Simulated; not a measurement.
# LaB2Rh2C (I4/mmm): test of the smearing width from a Python script

How much does the smearing width move the energy of LaB2Rh2C (I4/mmm)? Aim: a test of the smearing width, for LaB2Rh2C (I4/mmm), run from a script.

Computed with an electronic-structure code through its Python package. Level of theory: DFT r2SCAN, plane waves, PAW.

**1. The structure**

Symmetry: I4/mmm, No. 139, tetragonal system. The conventional cell has a = 3.904 Å, b = 3.904 Å, c = 10.360 Å, α = 90.00°, β = 90.00°, γ = 90.00°. La (site symmetry 4/mmm) has 4 C at 2.76 Å and 8 B at 3.14 Å as nearest neighbours. B (site symmetry 4mm) has 1 C at 1.50 Å as nearest neighbours. Rh (site symmetry -4m2) has 4 B at 2.23 Å as nearest neighbours. Around C (site symmetry 4/mmm) lie 2 B at 1.50 Å.

No structure file is read: the coordinates are typed or built in the script.

**2. The code**

Input file run_smear.py:

```python
"""Smearing width test for LaB2Rh2C."""

from dataclasses import dataclass
import csv

import dft as az


@dataclass(frozen=True)
class Options:
    functional: str = "r2scan"


cfg = Options()


def main() -> None:
    crystal = (
        az.Lattice.from_parameters(3.904474, 3.904474, 10.359756, alpha=90, beta=90, gamma=90)
        .space_group(139, hermann_mauguin="I4/mmm")
        .atom("La", [0.0, 0.0, 0.0])
        .atom("B", [0.0, 0.0, 0.355029])
        .atom("Rh", [0.5, 0.0, 0.25])
        .atom("C", [0.5, 0.5, 0.0])
        .primitive()
    )

    setup = crystal.calculation().functional(cfg.functional).kpoints(8)

    rows = []
    for value in [0.5, 0.3, 0.2, 0.1]:
        summary = setup.occupations("gaussian", width=value).run().report
        rows.append((value, summary["free_energy_ev"] / len(summary["lattice"]["sites"]), summary["n_iterations"], summary["n_kpoints"]))

    with open("smear.csv", "w", newline="") as handle:
        writer = csv.writer(handle)
        writer.writerow(["width (eV)", "F/atom (eV)", "iterations", "k-points"])
        writer.writerows([round(v, 5) if isinstance(v, float) else v for v in row] for row in rows)

    # the last row is the reference
    for row in rows[:-1]:
        shift = 1000 * (row[1] - rows[-1][1])
        print(f"{row[0]}: {shift:+.2f} meV/atom" + ("  (within 1 meV)" if abs(shift) < 1 else ""))


if __name__ == "__main__":
    main()
```

**3. What the engine is handed**

The engine receives this input (first run):

```yaml
crystal:
  lattice:
    a: 3.904474
    b: 3.904474
    c: 10.359756
    alpha: 90.0
    beta: 90.0
    gamma: 90.0
  space_group: 139
  setting:
    hermann_mauguin: I4/mmm
  atoms:
    - { symbol: La, position: [0.0, 0.0, 0.0] }
    - { symbol: B, position: [0.0, 0.0, 0.355029] }
    - { symbol: Rh, position: [0.5, 0.0, 0.25] }
    - { symbol: C, position: [0.5, 0.5, 0.0] }
  reduce_to_primitive: true
kpoints:
  mp_grid:
    grid: [8, 8, 8]
hamiltonian:
  xc: r2scan
scf:
  occupations:
    method: gaussian
    width: 0.5
```

**4. Running it**

Command:

```console
$ python run_smear.py
```

The program printed:

```text
DeckWarning: basis.ecutwfc = 500 eV, auto-derived from the records' recommended cutoffs: set by La (their level for a meta-GGA)
0.5: -20.63 meV/atom
0.3: -6.88 meV/atom
0.2: -2.58 meV/atom
```

(Warnings from the package without file and line.)

It took 19 s on 1 thread of AMD EPYC 9R45 (Zen 5), shared host; peak memory 0.67 GiB.

It wrote smear.csv:

```csv
width (eV),F/atom (eV),iterations,k-points
0.5,-3277.35167,8,59
0.3,-3277.33792,8,59
0.2,-3277.33361,8,59
0.1,-3277.33104,8,59
```

**5. Inputs of later runs**

The engine's inputs for the other runs:

Run 2, against run 1:

```diff
@@ -26 +26 @@
-    width: 0.5
+    width: 0.3
```

Run 3, against run 1:

```diff
@@ -26 +26 @@
-    width: 0.5
+    width: 0.2
```

Run 4, against run 1:

```diff
@@ -26 +26 @@
-    width: 0.5
+    width: 0.1
```

**6. Run by run**

From the records of these 4 runs:

```tsv
run	width (eV)	energy from run 4 (meV/atom)	the same at zero width (meV/atom)	SCF cycles	CPU time (s)
1	0.5	-20.63	0.13	8	4.9
2	0.3	-6.88	0.01	8	4.6
3	0.2	-2.58	0.06	8	4.5
4	0.1	0.00	0.00	8	4.5
```

Energies are free energies F = E - TS of the smeared occupations. 

**7. What came out**

| quantity | value |
| --- | --- |
| runs compared | 4 |
| last run but one, from the last | -2.58 meV/atom |
| within 5 meV/atom of the last run from | 0.2 |

In words: Going from 0.1 to 0.5 eV changes F by -20.6 meV an atom. With this scheme F falls roughly as the square of the width; the report's estimate for zero width (energy_sigma0_ev) moves by only +0.1 meV. The run is spin-unpolarised. The mesh is modest for a metal, so energies can be off by several to tens of meV an atom and pressures by half a GPa or more; differences at equal mesh fare better. The free energy holds a sizeable smearing term, which stands for no physical temperature. The narrowest width needs the finest mesh, so the last row is no converged reference. The structure comes from a database of computed cells and needn't be a stable or known phase.
